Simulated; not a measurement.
## BiTeBr: the effect of functional

Crystal: BiTeBr.

```xyz
3
Lattice="4.3663 0.0000 0.0000 -2.1832 3.7814 0.0000 0.0000 0.0000 6.8974" Properties=species:S:1:pos:R:3 pbc="T T T"
Bi    0.0000    0.0000    0.0424
Te    0.0000    2.5209    1.7997
Br    2.1832    1.2605    5.0552
```

The cell is a database's computed one.

The cell isn't the ideal one: volume scaled by 1.04.

Alike in all runs:

- Program: an electronic-structure code
- Task: single point
- Potentials or basis: all-electron LAPW, scalar-relativistic
- Cutoff: 187 eV (chosen from the basis error)
- Basis error allowed: 0.002 eV/atom
- k mesh: 7 × 7 × 4
- Occupations: fermi-dirac, width 0.05 eV
- Spin: no spin polarisation

Q: One run gave: gap on the mesh 1.15 eV; pressure -3.5 GPa; largest force 0.48 eV/Å. Which functional did it use?
A. r2SCAN
B. LDA
C. PBEsol

A: B.

```csv
functional,gap on the mesh (eV),pressure (GPa),largest force (eV/Å)
LDA,1.15,-3.5,0.48
PBEsol,1.21,-2.4,0.39
r2SCAN,1.56,-1.4,0.36
```

Caveats: spin-orbit coupling is left out, which as a rule narrows the gap of such compounds by several tenths of an eV; an odd mesh through Γ misses points on the zone boundary, where band edges often lie; this functional lacks dispersion, which binds the layers, so the pressure and a relaxed spacing across them are unreliable (some runs).

Wall time of the runs with 3 atoms in the input: LDA single point, 20 s; PBEsol single point, 20 s; r2SCAN single point, 27 s. They ran on 2 threads of Arm Neoverse V2. The times give a sense of scale, and aren't a controlled comparison. The hosts were shared, so the times are rough. The program was a development build.
